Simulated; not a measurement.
**The first electron to leave Hf²⁺**

Hf²⁺ stands in [Xe] 4f14 5d1 6s1. From which sub-shell is an electron easiest to take? Each removal is a run of its own. The parent's configuration is the lowest that an earlier search found at this level.

The numbers are computed with a radial shooting solver on a logarithmic mesh, Libxc functionals (scalar-relativistic Kohn-Sham, PBE, spin-polarised, spherical densities, finite nucleus; open shells are filled with parallel spins first), except any that are marked as measured or tabulated.

3 further runs of the same task are left out: 3 set aside as unsound or not needed.

**1. What is computed**

| Property | Result |
| --- | --- |
| element | hafnium (Z = 72) |
| charge | +2 |
| electrons | 70 |
| configuration | [Xe] 4f14 5d1 6s1 |
| nuclear rms radius | 5.347 fm |

The outer shells:

Hf²⁺
```
[Xe] core
4f [↑↓][↑↓][↑↓][↑↓][↑↓][↑↓][↑↓]
5d [↑ ][  ][  ][  ][  ]
6s [↑ ]
```

In the logs a row gives level, spin channel, occupation and eigenvalue; Etot, Ekin, Encl (electron-nucleus), Eh (Hartree) and Exc are energies, all in hartree; err is the last residual, it the number of iterations.

**2. The parent, Hf²⁺**

The parent was computed earlier with the same settings: E = -15075.389218 hartree. Its outer levels (eV):

```
  level  occupation  energy (eV)
  5p up           3      -53.505
5p down           3      -52.745
  4f up           7      -34.712
4f down           7      -34.568
  6s up           1      -19.277
  5d up           1      -19.110
5d down           0      -17.755
6s down           0      -17.560
```

**3. Remove 5d: [Xe] 4f14 6s1**

Settings of this run:

```text
Z 72
configuration [Xe] 4f14 6s1
relativity scalar-relativistic
functional pbe,pbe
spin polarised
nucleus finite rms 5.347 fm
c 137.035999084
```

The program printed:

```text
1s      1   1.0000       -2399.58681409
2s      1   1.0000        -411.33615197
2p      1   3.0000        -361.39382572
3s      1   1.0000         -94.59078873
3p      1   3.0000         -79.66392833
3d      1   5.0000         -61.97721468
4s      1   1.0000         -19.95344781
4p      1   3.0000         -15.05589709
4d      1   5.0000          -8.72112298
4f      1   7.0000          -1.74329659
5s      1   1.0000          -3.58277156
5p      1   3.0000          -2.40951510
6s      1   1.0000          -1.02262955
1s      2   1.0000       -2399.58610208
2s      2   1.0000        -411.33569873
2p      2   3.0000        -361.39339366
3s      2   1.0000         -94.59045801
3p      2   3.0000         -79.66359440
3d      2   5.0000         -61.97685850
4s      2   1.0000         -19.95287033
4p      2   3.0000         -15.05521041
4d      2   5.0000          -8.72016812
4f      2   7.0000          -1.74126694
5s      2   1.0000          -3.57778710
5p      2   3.0000          -2.40100370
6s      2   0.0000          -0.97844866
Etot -15074.497336274391
Ekin 16511.634825924928
Encl -37106.86786524214
Eh 5827.422680805446
Exc -306.68697776262957
err 9.739314837848352e-09
it 16
```

E − E(parent) = 24.269 eV.

**4. Remove 6s: [Xe] 4f14 5d1**

Changes since step 3:

```diff
@@ -1,3 +1,3 @@
 Z 72
-configuration [Xe] 4f14 6s1
+configuration [Xe] 4f14 5d1
 relativity scalar-relativistic
```

The program printed:

```text
1s      1   1.0000       -2399.46799469
2s      1   1.0000        -411.21335445
2p      1   3.0000        -361.27091482
3s      1   1.0000         -94.47055108
3p      1   3.0000         -79.54370467
3d      1   5.0000         -61.85657091
4s      1   1.0000         -19.83356868
4p      1   3.0000         -14.93558288
4d      1   5.0000          -8.60016225
4f      1   7.0000          -1.62396077
5s      1   1.0000          -3.47101335
5p      1   3.0000          -2.30845466
5d      1   1.0000          -1.01147198
1s      2   1.0000       -2399.46811524
2s      2   1.0000        -411.21185766
2p      2   3.0000        -361.26975650
3s      2   1.0000         -94.47045756
3p      2   3.0000         -79.54354313
3d      2   5.0000         -61.85582431
4s      2   1.0000         -19.83273675
4p      2   3.0000         -14.93484820
4d      2   5.0000          -8.59917816
4f      2   7.0000          -1.61985114
5s      2   1.0000          -3.45385828
5p      2   3.0000          -2.28440129
5d      2   0.0000          -0.97884736
Etot -15074.554021822936
Ekin 16511.55119462331
Encl -37114.93236792899
Eh 5835.686626983725
Exc -306.8594755009823
err 8.425771593667387e-09
it 17
```

E − E(parent) = 22.727 eV.

**5. Remove 4f: [Xe] 4f13 5d1 6s1**

Changes since step 4:

```diff
@@ -1,3 +1,3 @@
 Z 72
-configuration [Xe] 4f14 5d1
+configuration [Xe] 4f13 5d1 6s1
 relativity scalar-relativistic
```

The program printed:

```text
1s      1   1.0000       -2399.91790476
2s      1   1.0000        -411.69353516
2p      1   3.0000        -361.74720505
3s      1   1.0000         -94.99876143
3p      1   3.0000         -80.07126826
3d      1   5.0000         -62.37849409
4s      1   1.0000         -20.34574065
4p      1   3.0000         -15.43841041
4d      1   5.0000          -9.09057371
4f      1   7.0000          -2.07678262
5s      1   1.0000          -3.77055724
5p      1   3.0000          -2.56280033
5d      1   1.0000          -1.17848465
6s      1   1.0000          -1.06484591
1s      2   1.0000       -2399.91722730
2s      2   1.0000        -411.69062117
2p      2   3.0000        -361.74485426
3s      2   1.0000         -94.97798152
3p      2   3.0000         -80.05031844
3d      2   5.0000         -62.36167989
4s      2   1.0000         -20.30518742
4p      2   3.0000         -15.39884939
4d      2   5.0000          -9.05133681
4f      2   6.0000          -2.03636027
5s      2   1.0000          -3.73146586
5p      2   3.0000          -2.51889780
5d      2   0.0000          -1.12149247
6s      2   0.0000          -0.99679269
Etot -15073.741842616051
Ekin 16511.133263021315
Encl -37083.454210734446
Eh 5804.731150277672
Exc -306.1520451805922
err 8.648062583780043e-09
it 16
```

E − E(parent) = 44.827 eV.

**6. Remove 5p: [Kr] 4d10 4f14 5s2 5p5 5d1 6s1**

Settings of this run:

```text
Z 72
configuration [Kr] 4d10 4f14 5s2 5p5 5d1 6s1
relativity scalar-relativistic
functional pbe,pbe
spin polarised
nucleus finite rms 5.347 fm
c 137.035999084
```

The program printed:

```text
1s      1   1.0000       -2399.72761619
2s      1   1.0000        -411.45887777
2p      1   3.0000        -361.51857472
3s      1   1.0000         -94.70416611
3p      1   3.0000         -79.77775474
3d      1   5.0000         -62.09137780
4s      1   1.0000         -20.07057349
4p      1   3.0000         -15.17382587
4d      1   5.0000          -8.83991765
4f      1   7.0000          -1.86174196
5s      1   1.0000          -3.70090512
5p      1   3.0000          -2.51793023
5d      1   1.0000          -1.16488415
6s      1   1.0000          -1.05860929
1s      2   1.0000       -2399.72359575
2s      2   1.0000        -411.45495077
2p      2   3.0000        -361.51396235
3s      2   1.0000         -94.70194402
3p      2   3.0000         -79.77509299
3d      2   5.0000         -62.08794570
4s      2   1.0000         -20.06527981
4p      2   3.0000         -15.16827362
4d      2   5.0000          -8.83249958
4f      2   7.0000          -1.84361643
5s      2   1.0000          -3.64151835
5p      2   2.0000          -2.44789734
5d      2   0.0000          -1.08457420
6s      2   0.0000          -0.98274351
Etot -15073.200720289507
Ekin 16510.217815845397
Encl -37096.64486176878
Eh 5819.775277693051
Exc -306.5489520591757
err 1.0858495079019174e-08
it 16
```

E − E(parent) = 59.552 eV.

**7. Ion rearranged (move 5d to 6p after a removal): [Xe] 4f14 6p1**

Settings of this run:

```text
Z 72
configuration [Xe] 4f14 6p1
relativity scalar-relativistic
functional pbe,pbe
spin polarised
nucleus finite rms 5.347 fm
c 137.035999084
```

The program printed:

```text
1s      1   1.0000       -2399.63845758
2s      1   1.0000        -411.38746705
2p      1   3.0000        -361.44516255
3s      1   1.0000         -94.64187394
3p      1   3.0000         -79.71502983
3d      1   5.0000         -62.02837286
4s      1   1.0000         -20.00477572
4p      1   3.0000         -15.10721748
4d      1   5.0000          -8.77239040
4f      1   7.0000          -1.79416605
5s      1   1.0000          -3.63298441
5p      1   3.0000          -2.45670097
6p      1   1.0000          -0.79544718
1s      2   1.0000       -2399.63797019
2s      2   1.0000        -411.38722032
2p      2   3.0000        -361.44475794
3s      2   1.0000         -94.64165216
3p      2   3.0000         -79.71475630
3d      2   5.0000         -62.02808128
4s      2   1.0000         -20.00431741
4p      2   3.0000         -15.10671632
4d      2   5.0000          -8.77172646
4f      2   7.0000          -1.79271383
5s      2   1.0000          -3.62909637
5p      2   3.0000          -2.45131997
6p      2   0.0000          -0.74504996
Etot -15074.242427207628
Ekin 16511.30821581607
Encl -37102.82040951801
Eh 5823.908554816592
Exc -306.63878832227795
err 4.9912500523370095e-09
it 18
```

E − E(parent) = 31.206 eV.

**8. What came out**

```
                                          case             final configuration  Δ-SCF (eV)  −ε of the level emptied (eV)
                                     remove 6s                   [Xe] 4f14 5d1      22.727                        19.277
                                     remove 5d                   [Xe] 4f14 6s1      24.269                        19.110
ion rearranged (move 5d to 6p after a removal)                   [Xe] 4f14 6p1      31.206                             -
                                     remove 4f               [Xe] 4f13 5d1 6s1      44.827                        34.568
                                     remove 5p  [Kr] 4d10 4f14 5s2 5p5 5d1 6s1      59.552                        52.745
```

The 6s electron leaves first, at 22.727 eV; the next cheapest, 5d, costs 24.269 eV. The highest eigenvalue of the parent belongs to 5d up, so the eigenvalues alone would have pointed elsewhere. NIST lists 22.55 eV (theoretical); its ground configuration differs from the one found lowest here for the parent. Open shells are spherical and high-spin; term and fine-structure splittings are not resolved. Spin-orbit splitting is averaged out at the scalar-relativistic level.

Time and hardware: 6 timed runs behind this took 0.38 to 0.41 s of wall time each (median 0.4 s), on one thread (processor not recorded).
